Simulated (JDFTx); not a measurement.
ZrB:

```
CELL_PARAMETERS angstrom
0.00000 2.32500 2.32500
2.32500 0.00000 2.32500
2.32500 2.32500 0.00000
ATOMIC_POSITIONS crystal
Zr 0.00000 0.00000 0.00000
B 0.50000 0.50000 0.50000
```

- Program: JDFTx 1.7.0 (patched build)
- Task: single point
- Functional: PBEsol
- Potentials or basis: PseudoDojo-SR-PBEsol-0.4.1-standard with smoothed tails
- Cutoff: 1034 eV
- Density cutoff: 8272 eV
- k mesh: 10 × 10 × 10
- Occupations: fermi-dirac, width 0.05 eV
- Spin: no spin polarisation

On this cell: pressure 29.3 GPa; largest force zero by symmetry; band gap on the k mesh none (metal or under the smearing width).

The same run follows on a disturbed copy (atoms moved at random, drawn with an rms of 0.05 Å):

```xyz
2
Lattice="0.0000 2.3250 2.3250 2.3250 0.0000 2.3250 2.3250 2.3250 0.0000" Properties=species:S:1:pos:R:3 pbc="T T T"
Zr    0.0327    0.0060    0.0193
B     2.3402    2.3660    2.3105
```

Q: What changes?

A: The energy (extrapolated to zero smearing) moves by +6.4 meV/atom; pressure 29.5 GPa; largest force 0.507 eV/Å; band gap on the k mesh none (metal or under the smearing width).

Forces in eV/Å, atoms in the order of the input:
```
Zr  -0.171  0.343 -0.331
B    0.171 -0.343  0.331
```

Stress tensor (GPa, compression positive):
```
29.33  0.07 -0.07
 0.07 29.58  0.13
-0.07  0.13 29.56
```

Caveats: the pressure on the cell as given is tens of GPa (some runs).

Time and hardware: of two timed runs behind this (PBEsol single point; inputs of 2 atoms), the shorter took 64 s of wall time and the longer 12 min, on one thread of AMD EPYC 7R43 (Zen 3). Launch command: `jdftx -c 1 -i ZrB.in -o ZrB.out`. The hosts were shared, so the times are rough.
